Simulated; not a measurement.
# BF3 + H2O + HF: a complex and its separated parts, part 2 of 3

Gaussian basis. Earlier steps stand in the parts before.

### 11 B3LYP-D4/def2-TZVPP

The inputs:

parta/in.yaml

```yaml
crystal:
  periodic: [false, false, false]
  atoms:
    - {symbol: B, position_ang: [-0.852591, -0.875929, 0.038093]}
    - {symbol: F, position_ang: [-0.836059, 0.055034, 0.961231]}
    - {symbol: F, position_ang: [-1.567784, -0.709445, -1.048149]}
    - {symbol: F, position_ang: [-0.153934, -1.973387, 0.201203]}
basis:
  gaussian: {orbitals: def2-TZVPP}
hamiltonian: {xc: {name: B3LYP}, dispersion: d4}
```

partb/in.yaml

```yaml
crystal:
  periodic: [false, false, false]
  atoms:
    - {symbol: H, position_ang: [1.036317, 0.596916, -0.299557]}
    - {symbol: O, position_ang: [0.609360, -0.066466, -0.845825]}
    - {symbol: H, position_ang: [0.307351, 0.407874, -1.623396]}
basis:
  gaussian: {orbitals: def2-TZVPP}
hamiltonian: {xc: {name: B3LYP}, dispersion: d4}
```

partc/in.yaml

```yaml
crystal:
  periodic: [false, false, false]
  atoms:
    - {symbol: H, position_ang: [0.335009, 1.079656, 1.432414]}
    - {symbol: F, position_ang: [1.122331, 1.485745, 1.183988]}
basis:
  gaussian: {orbitals: def2-TZVPP}
hamiltonian: {xc: {name: B3LYP}, dispersion: d4}
```

One command serves all of them, each in its own folder.

Command:

```console
> dft run in.yaml --threads 8 --pin off --events-out ev --progress --plain --max-ram 19148MiB
```

Log of parta, cut to the lines that bear on the results:

```text
Functional definition: B3LYP
  name "B3LYP"
  cite "Stephens, Devlin, Chabalowski & Frisch, J. Phys. Chem. 98, 11623 (1994) doi:10.1021/j100096a001"
  cite "Becke, Phys. Rev. A 38, 3098 (1988) doi:10.1103/PhysRevA.38.3098"
  cite "Lee, Yang & Parr, Phys. Rev. B 37, 785 (1988) doi:10.1103/PhysRevB.37.785"
  cite "Vosko, Wilk & Nusair, Can. J. Phys. 58, 1200 (1980) doi:10.1139/p80-159"
[...]
637 factors; their error is unknown
[...]
mean field -8835.92071915 eV, -324.7140972266 hartree, gradient 6.2e-5 eV, S^2 0.000000; 0 other end points of the search recorded, 0 dependent functions left out
reference -8835.92090250 eV, -324.7141039646 hartree; 16, 16 occupied and 108, 108 virtual orbitals, 637 factors
Total energy: -8835.98645377 eV, -324.7165129294 hartree
```

Output in partb, cut to the lines that bear on the results:

```text
[... 6 set-up lines as earlier in the session ...]
[...]
269 factors; their error is unknown
[...]
mean field -2080.76396121 eV, -76.4666651820 hartree, gradient 1.1e-5 eV, S^2 0.000000; 0 other end points of the search recorded, 0 dependent functions left out
reference -2080.76409957 eV, -76.4666702667 hartree; 5, 5 occupied and 54, 54 virtual orbitals, 269 factors
Total energy: -2080.77252574 eV, -76.4669799228 hartree
```

Output in partc, cut to the lines that bear on the results:

```text
[... 6 set-up lines as earlier in the session ...]
[...]
215 factors; their error is unknown
[...]
mean field -2734.54626029 eV, -100.4927215235 hartree, gradient 1.9e-5 eV, S^2 0.000000; 0 other end points of the search recorded, 0 dependent functions left out
reference -2734.54635113 eV, -100.4927248619 hartree; 5, 5 occupied and 40, 40 virtual orbitals, 215 factors
Total energy: -2734.54934084 eV, -100.4928347319 hartree
```

They took 0.4 s (parta), 0.15 s (partb), 0.15 s (partc) on 8 threads of Arm Neoverse V1, shared host.

### 12 r2SCAN0-D4/def2-TZVPP

The same edit goes into each in.yaml of step 11 (parta, partb, partc):

```diff
-hamiltonian: {xc: {name: B3LYP}, dispersion: d4}
+hamiltonian: {xc: {name: r2SCAN0}, dispersion: d4}
```

The same command starts each run, in its folder.

Command:

```console
> dft run in.yaml --threads 8 --pin off --events-out ev --progress --plain --max-ram 19148MiB
```

Log of parta, cut to the lines that bear on the results:

```text
Functional definition: r2SCAN0
  name "r2SCAN0"
  cite "Bursch, Neugebauer, Ehlert & Grimme, J. Chem. Phys. 156, 134105 (2022) doi:10.1063/5.0086040"
[... 3 set-up lines as earlier in the session ...]
[...]
637 factors; their error is unknown
[...]
mean field -8830.98916826 eV, -324.5328660741 hartree, gradient 2.0e-5 eV, S^2 0.000000; 0 other end points of the search recorded, 0 dependent functions left out
reference -8830.98917527 eV, -324.5328663317 hartree; 16, 16 occupied and 108, 108 virtual orbitals, 637 factors
Total energy: -8830.99979362 eV, -324.5332565488 hartree
```

Log of partb, cut to the lines that bear on the results:

```text
[... 6 set-up lines as earlier in the session ...]
[...]
269 factors; their error is unknown
[...]
mean field -2079.27470800 eV, -76.4119361358 hartree, gradient 2.0e-5 eV, S^2 0.000000; 0 other end points of the search recorded, 0 dependent functions left out
reference -2079.27471210 eV, -76.4119362865 hartree; 5, 5 occupied and 54, 54 virtual orbitals, 269 factors
Total energy: -2079.27611627 eV, -76.4119878889 hartree
```

Log of partc, cut to the lines that bear on the results:

```text
[... 6 set-up lines as earlier in the session ...]
[...]
215 factors; their error is unknown
[...]
mean field -2732.94545873 eV, -100.4338931512 hartree, gradient 6.6e-5 eV, S^2 0.000000; 0 other end points of the search recorded, 0 dependent functions left out
reference -2732.94546119 eV, -100.4338932417 hartree; 5, 5 occupied and 40, 40 virtual orbitals, 215 factors
Total energy: -2732.94596316 eV, -100.4339116889 hartree
```

Times: 0.85 s (parta), 0.4 s (partb), 0.4 s (partc) on 8 threads of Arm Neoverse V1, shared host.

### 13 BHLYP-D4/def2-TZVPP

Each input of step 12 (parta, partb, partc) changes in the same lines:

```diff
-hamiltonian: {xc: {name: r2SCAN0}, dispersion: d4}
+hamiltonian: {xc: {name: BHLYP}, dispersion: d4}
```

Each run has its own folder and the same command.

Command:

```console
> dft run in.yaml --threads 8 --pin off --events-out ev --progress --plain --max-ram 19148MiB
```

Log of parta, cut to the lines that bear on the results:

```text
Functional definition: BHLYP
  name "BHLYP"
  cite "Becke, J. Chem. Phys. 98, 1372 (1993) doi:10.1063/1.464304"
[... 2 set-up lines as earlier in the session ...]
[...]
734 factors; their error is unknown
[...]
mean field -8832.73358486 eV, -324.5969722016 hartree, gradient 2.1e-5 eV, S^2 0.000000; 0 other end points of the search recorded, 0 dependent functions left out
reference -8832.73369989 eV, -324.5969764289 hartree; 16, 16 occupied and 108, 108 virtual orbitals, 734 factors
Total energy: -8832.77722678 eV, -324.5985760129 hartree
```

Output in partb, cut to the lines that bear on the results:

```text
[... 5 set-up lines as earlier in the session ...]
[...]
295 factors; their error is unknown
[...]
mean field -2079.57890133 eV, -76.4231150345 hartree, gradient 2.0e-5 eV, S^2 0.000000; 0 other end points of the search recorded, 0 dependent functions left out
reference -2079.57899212 eV, -76.4231183712 hartree; 5, 5 occupied and 54, 54 virtual orbitals, 295 factors
Total energy: -2079.58394400 eV, -76.4233003494 hartree
```

Output in partc, cut to the lines that bear on the results:

```text
[... 5 set-up lines as earlier in the session ...]
[...]
234 factors; their error is unknown
[...]
mean field -2733.43313171 eV, -100.4518148028 hartree, gradient 1.2e-5 eV, S^2 0.000000; 0 other end points of the search recorded, 0 dependent functions left out
reference -2733.43319225 eV, -100.4518170275 hartree; 5, 5 occupied and 40, 40 virtual orbitals, 234 factors
Total energy: -2733.43492022 eV, -100.4518805293 hartree
```

Times: 0.41 s (parta), 0.15 s (partb), 0.15 s (partc) on 8 threads of Arm Neoverse V1, shared host.

### 14 CAM-B3LYP-D4/def2-TZVPP

Each input of step 13 (parta, partb, partc) changes in the same lines:

```diff
-hamiltonian: {xc: {name: BHLYP}, dispersion: d4}
+hamiltonian: {xc: {name: CAM-B3LYP}, dispersion: d4}
```

The same command starts each run, in its folder.

Command:

```console
> dft run in.yaml --threads 8 --pin off --events-out ev --progress --plain --max-ram 19148MiB
```

parta printed, cut to the lines that bear on the results:

```text
Functional definition: CAM-B3LYP
  name "CAM-B3LYP"
  cite "Yanai, Tew & Handy, Chem. Phys. Lett. 393, 51 (2004) doi:10.1016/j.cplett.2004.06.011"
  cite "Iikura, Tsuneda, Yanai & Hirao, J. Chem. Phys. 115, 3540 (2001) doi:10.1063/1.1383587"
[... 2 set-up lines as earlier in the session ...]
[...]
  # Exact exchange under (alpha + beta erf(omega r))/r, Becke's under what is left of 1/r.
[...]
637 factors; their error is unknown
132 factors; integrals over basis functions are off by at most 1.1e-5 eV
[...]
mean field -8833.72984123 eV, -324.6335839481 hartree, gradient 1.3e-5 eV, S^2 0.000000; 0 other end points of the search recorded, 0 dependent functions left out
reference -8833.72993070 eV, -324.6335872360 hartree; 16, 16 occupied and 108, 108 virtual orbitals, 637 factors
Total energy: -8833.76230003 eV, -324.6347767870 hartree
```

Log of partb, cut to the lines that bear on the results:

```text
[... 6 set-up lines as earlier in the session ...]
[...]
  # Exact exchange under (alpha + beta erf(omega r))/r, Becke's under what is left of 1/r.
[...]
269 factors; their error is unknown
72 factors; integrals over basis functions are off by at most 1.9e-5 eV
[...]
mean field -2079.99968275 eV, -76.4385784667 hartree, gradient 1.0e-5 eV, S^2 0.000000; 0 other end points of the search recorded, 0 dependent functions left out
reference -2079.99975018 eV, -76.4385809448 hartree; 5, 5 occupied and 54, 54 virtual orbitals, 269 factors
Total energy: -2080.00381620 eV, -76.4387303681 hartree
```

Log of partc, cut to the lines that bear on the results:

```text
[... 6 set-up lines as earlier in the session ...]
[...]
  # Exact exchange under (alpha + beta erf(omega r))/r, Becke's under what is left of 1/r.
[...]
215 factors; their error is unknown
48 factors; integrals over basis functions are off by at most 4.9e-5 eV
[...]
mean field -2733.85902819 eV, -100.4674662097 hartree, gradient 6.2e-5 eV, S^2 0.000000; 0 other end points of the search recorded, 0 dependent functions left out
reference -2733.85907232 eV, -100.4674678315 hartree; 5, 5 occupied and 40, 40 virtual orbitals, 215 factors
Total energy: -2733.86051265 eV, -100.4675207625 hartree
```

They took 0.45 s (parta), 0.2 s (partb), 0.15 s (partc) on 8 threads of Arm Neoverse V1, shared host.

### 15 wB97X-V/def2-TZVPP

Each input of step 14 (parta, partb, partc) changes in the same lines:

```diff
-hamiltonian: {xc: {name: CAM-B3LYP}, dispersion: d4}
+hamiltonian: {xc: {name: wB97X-V}}
```

One command serves all of them, each in its own folder.

Command:

```console
> dft run in.yaml --threads 8 --pin off --events-out ev --progress --plain --max-ram 19148MiB
```

Output in parta, cut to the lines that bear on the results:

```text
Functional definition: wB97X-V
  name "wB97X-V"
  cite "Mardirossian & Head-Gordon, Phys. Chem. Chem. Phys. 16, 9904 (2014) doi:10.1039/C3CP54374A"
[... 2 set-up lines as earlier in the session ...]
[...]
      + integral(e_c_pw_opposite_spin*poly(b97_u_opposite, cos0, cos1)) + vv10(b, c)
637 factors; their error is unknown
127 factors; integrals over basis functions are off by at most 1.0e-5 eV
[...]
mean field -8832.81403469 eV, -324.5999286786 hartree, gradient 3.4e-5 eV, S^2 0.000000; 0 other end points of the search recorded, 0 dependent functions left out
reference -8832.81403313 eV, -324.5999286212 hartree; 16, 16 occupied and 108, 108 virtual orbitals, 637 factors
Total energy: -8832.81403313 eV, -324.5999286212 hartree
```

partb printed, cut to the lines that bear on the results:

```text
[... 5 set-up lines as earlier in the session ...]
[...]
      + integral(e_c_pw_opposite_spin*poly(b97_u_opposite, cos0, cos1)) + vv10(b, c)
269 factors; their error is unknown
69 factors; integrals over basis functions are off by at most 2.2e-5 eV
[...]
mean field -2079.88767395 eV, -76.4344622191 hartree, gradient 2.2e-5 eV, S^2 0.000000; 0 other end points of the search recorded, 0 dependent functions left out
reference -2079.88767305 eV, -76.4344621862 hartree; 5, 5 occupied and 54, 54 virtual orbitals, 269 factors
Total energy: -2079.88767305 eV, -76.4344621862 hartree
```

Output in partc, cut to the lines that bear on the results:

```text
[... 5 set-up lines as earlier in the session ...]
[...]
      + integral(e_c_pw_opposite_spin*poly(b97_u_opposite, cos0, cos1)) + vv10(b, c)
215 factors; their error is unknown
48 factors; integrals over basis functions are off by at most 2.2e-5 eV
[...]
mean field -2733.49560705 eV, -100.4541107292 hartree, gradient 1.0e-5 eV, S^2 0.000000; 0 other end points of the search recorded, 0 dependent functions left out
reference -2733.49560646 eV, -100.4541107074 hartree; 5, 5 occupied and 40, 40 virtual orbitals, 215 factors
Total energy: -2733.49560646 eV, -100.4541107074 hartree
```

They took 0.95 s (parta), 0.3 s (partb), 0.25 s (partc) on 8 threads of Arm Neoverse V1, shared host.

### 16 wB97M-V/def2-TZVPP

The same edit goes into each in.yaml of step 15 (parta, partb, partc):

```diff
-hamiltonian: {xc: {name: wB97X-V}}
+hamiltonian: {xc: {name: wB97M-V}}
```

One command serves all of them, each in its own folder.

Command:

```console
> dft run in.yaml --threads 8 --pin off --events-out ev --progress --plain --max-ram 19148MiB
```

parta printed, cut to the lines that bear on the results:

```text
Functional definition: wB97M-V
  name "wB97M-V"
  cite "Mardirossian & Head-Gordon, J. Chem. Phys. 144, 214110 (2016) doi:10.1063/1.4952647"
[... 2 set-up lines as earlier in the session ...]
  # Of w^i u^j: cxij and so on, Table III.
[...]
  gx(w, u) = 1 - cx + cx01*u + cx10*w
[...]
      + integral(e_c_pw_mod_opposite_spin*gos(b97_w_opposite, b97_u_opposite)) + vv10(b, c)
637 factors; their error is unknown
127 factors; integrals over basis functions are off by at most 1.0e-5 eV
[...]
mean field -8833.75231439 eV, -324.6344098214 hartree, gradient 2.8e-5 eV, S^2 0.000000; 0 other end points of the search recorded, 0 dependent functions left out
reference -8833.75235362 eV, -324.6344112632 hartree; 16, 16 occupied and 108, 108 virtual orbitals, 637 factors
Total energy: -8833.75235362 eV, -324.6344112632 hartree
```

Log of partb, cut to the lines that bear on the results:

```text
[... 5 set-up lines as earlier in the session ...]
  # Of w^i u^j: cxij and so on, Table III.
[...]
  gx(w, u) = 1 - cx + cx01*u + cx10*w
[...]
      + integral(e_c_pw_mod_opposite_spin*gos(b97_w_opposite, b97_u_opposite)) + vv10(b, c)
269 factors; their error is unknown
69 factors; integrals over basis functions are off by at most 2.2e-5 eV
[...]
mean field -2079.85938548 eV, -76.4334226372 hartree, gradient 2.9e-5 eV, S^2 0.000000; 0 other end points of the search recorded, 0 dependent functions left out
reference -2079.85940749 eV, -76.4334234460 hartree; 5, 5 occupied and 54, 54 virtual orbitals, 269 factors
Total energy: -2079.85940749 eV, -76.4334234460 hartree
```

Output in partc, cut to the lines that bear on the results:

```text
[... 5 set-up lines as earlier in the session ...]
  # Of w^i u^j: cxij and so on, Table III.
[...]
  gx(w, u) = 1 - cx + cx01*u + cx10*w
[...]
      + integral(e_c_pw_mod_opposite_spin*gos(b97_w_opposite, b97_u_opposite)) + vv10(b, c)
215 factors; their error is unknown
48 factors; integrals over basis functions are off by at most 2.2e-5 eV
[...]
mean field -2733.67553277 eV, -100.4607228773 hartree, gradient 1.2e-5 eV, S^2 0.000000; 0 other end points of the search recorded, 0 dependent functions left out
reference -2733.67554743 eV, -100.4607234163 hartree; 5, 5 occupied and 40, 40 virtual orbitals, 215 factors
Total energy: -2733.67554743 eV, -100.4607234163 hartree
```

Times: 1.1 s (parta), 0.3 s (partb), 0.25 s (partc) on 8 threads of Arm Neoverse V1, shared host.

### 17 B2PLYP/def2-TZVPP

Each input of step 16 (parta, partb, partc) changes in the same lines:

```diff
-hamiltonian: {xc: {name: wB97M-V}}
+hamiltonian: {xc: {name: B2PLYP}}
```

The same command starts each run, in its folder.

Command:

```console
> dft run in.yaml --threads 8 --pin off --events-out ev --progress --plain --max-ram 19148MiB
```

Output in parta, cut to the lines that bear on the results:

```text
Functional definition: B2PLYP
  name "B2PLYP"
  cite "Grimme, J. Chem. Phys. 124, 034108 (2006) doi:10.1063/1.2148954"
[... 2 set-up lines as earlier in the session ...]
[...]
829 factors; integrals over basis functions are off by at most 1.3e-3 eV
[...]
mean field -8823.84524134 eV, -324.2703316020 hartree, gradient 3.6e-6 eV, S^2 0.000000; 0 other end points of the search recorded, 0 dependent functions left out
4 core orbitals not correlated: weight in the atoms' cores, before any rotation towards them, 1.000 or more for the frozen orbitals, at most 0.000 for the correlated occupied ones
reference -8823.84534879 eV, -324.2703355507 hartree; 12, 12 occupied and 108, 108 virtual orbitals, 829 factors
second order -26.73891051 eV of doubles, -0.00000000 eV of singles
Total energy: -8831.06485462 eV, -324.5356474966 hartree
```

Log of partb, cut to the lines that bear on the results:

```text
[... 5 set-up lines as earlier in the session ...]
[...]
361 factors; integrals over basis functions are off by at most 7.6e-4 eV
[...]
mean field -2077.03827406 eV, -76.3297487044 hartree, gradient 8.7e-7 eV, S^2 0.000000; 0 other end points of the search recorded, 0 dependent functions left out
1 core orbitals not correlated: weight in the atoms' cores, before any rotation towards them, 1.000 or more for the frozen orbitals, at most 0.000 for the correlated occupied ones
reference -2077.03835908 eV, -76.3297518291 hartree; 4, 4 occupied and 54, 54 virtual orbitals, 361 factors
second order -8.41876292 eV of doubles, -0.00000000 eV of singles
Total energy: -2079.31142507 eV, -76.4132854635 hartree
```

Output in partc, cut to the lines that bear on the results:

```text
[... 5 set-up lines as earlier in the session ...]
[...]
287 factors; integrals over basis functions are off by at most 1.0e-3 eV
[...]
mean field -2730.72523178 eV, -100.3523013160 hartree, gradient 1.4e-6 eV, S^2 0.000000; 0 other end points of the search recorded, 0 dependent functions left out
1 core orbitals not correlated: weight in the atoms' cores, before any rotation towards them, 1.000 or more for the frozen orbitals, at most 0.000 for the correlated occupied ones
reference -2730.72528849 eV, -100.3523033998 hartree; 4, 4 occupied and 40, 40 virtual orbitals, 287 factors
second order -8.59405724 eV of doubles, -0.00000000 eV of singles
Total energy: -2733.04568394 eV, -100.4375763600 hartree
```

Wall times: 0.6 s (parta), 0.2 s (partb), 0.15 s (partc) on 8 threads of Arm Neoverse V1, shared host.

### 18 PBE-QIDH/def2-TZVPP

The same edit goes into each in.yaml of step 17 (parta, partb, partc):

```diff
-hamiltonian: {xc: {name: B2PLYP}}
+hamiltonian: {xc: {name: PBE-QIDH}}
```

The same command starts each run, in its folder.

Command:

```console
> dft run in.yaml --threads 8 --pin off --events-out ev --progress --plain --max-ram 19148MiB
```

Output in parta, cut to the lines that bear on the results:

```text
Functional definition: PBE-QIDH
  name "PBE-QIDH"
  cite "Brémond, Sancho-García, Pérez-Jiménez & Adamo, J. Chem. Phys. 141, 031101 (2014) doi:10.1063/1.4890314"
[... 1 set-up line as earlier in the session ...]
[...]
829 factors; integrals over basis functions are off by at most 1.3e-3 eV
[...]
mean field -8817.82479080 eV, -324.0490841257 hartree, gradient 1.0e-6 eV, S^2 0.000000; 0 other end points of the search recorded, 0 dependent functions left out
4 core orbitals not correlated: weight in the atoms' cores, before any rotation towards them, 1.000 or more for the frozen orbitals, at most 0.000 for the correlated occupied ones
reference -8817.82479847 eV, -324.0490844074 hartree; 12, 12 occupied and 108, 108 virtual orbitals, 829 factors
second order -25.04827007 eV of doubles, -0.00000000 eV of singles
Total energy: -8826.17422183 eV, -324.3559200563 hartree
```

Log of partb, cut to the lines that bear on the results:

```text
[... 4 set-up lines as earlier in the session ...]
[...]
361 factors; integrals over basis functions are off by at most 7.6e-4 eV
[...]
mean field -2075.58434608 eV, -76.2763178368 hartree, gradient 2.1e-6 eV, S^2 0.000000; 0 other end points of the search recorded, 0 dependent functions left out
1 core orbitals not correlated: weight in the atoms' cores, before any rotation towards them, 1.000 or more for the frozen orbitals, at most 0.000 for the correlated occupied ones
reference -2075.58435157 eV, -76.2763180387 hartree; 4, 4 occupied and 54, 54 virtual orbitals, 361 factors
second order -7.85902454 eV of doubles, -0.00000000 eV of singles
Total energy: -2078.20402642 eV, -76.3725893135 hartree
```

partc printed, cut to the lines that bear on the results:

```text
[... 4 set-up lines as earlier in the session ...]
[...]
287 factors; integrals over basis functions are off by at most 1.0e-3 eV
[...]
mean field -2728.92248739 eV, -100.2860516817 hartree, gradient 3.8e-6 eV, S^2 0.000000; 0 other end points of the search recorded, 0 dependent functions left out
1 core orbitals not correlated: weight in the atoms' cores, before any rotation towards them, 1.000 or more for the frozen orbitals, at most 0.000 for the correlated occupied ones
reference -2728.92249075 eV, -100.2860518049 hartree; 4, 4 occupied and 40, 40 virtual orbitals, 287 factors
second order -8.07155492 eV of doubles, -0.00000000 eV of singles
Total energy: -2731.61300906 eV, -100.3849265290 hartree
```

They took 0.6 s (parta), 0.2 s (partb), 0.15 s (partc) on 8 threads of Arm Neoverse V1, shared host.

(Continued in part 3 of 3.)
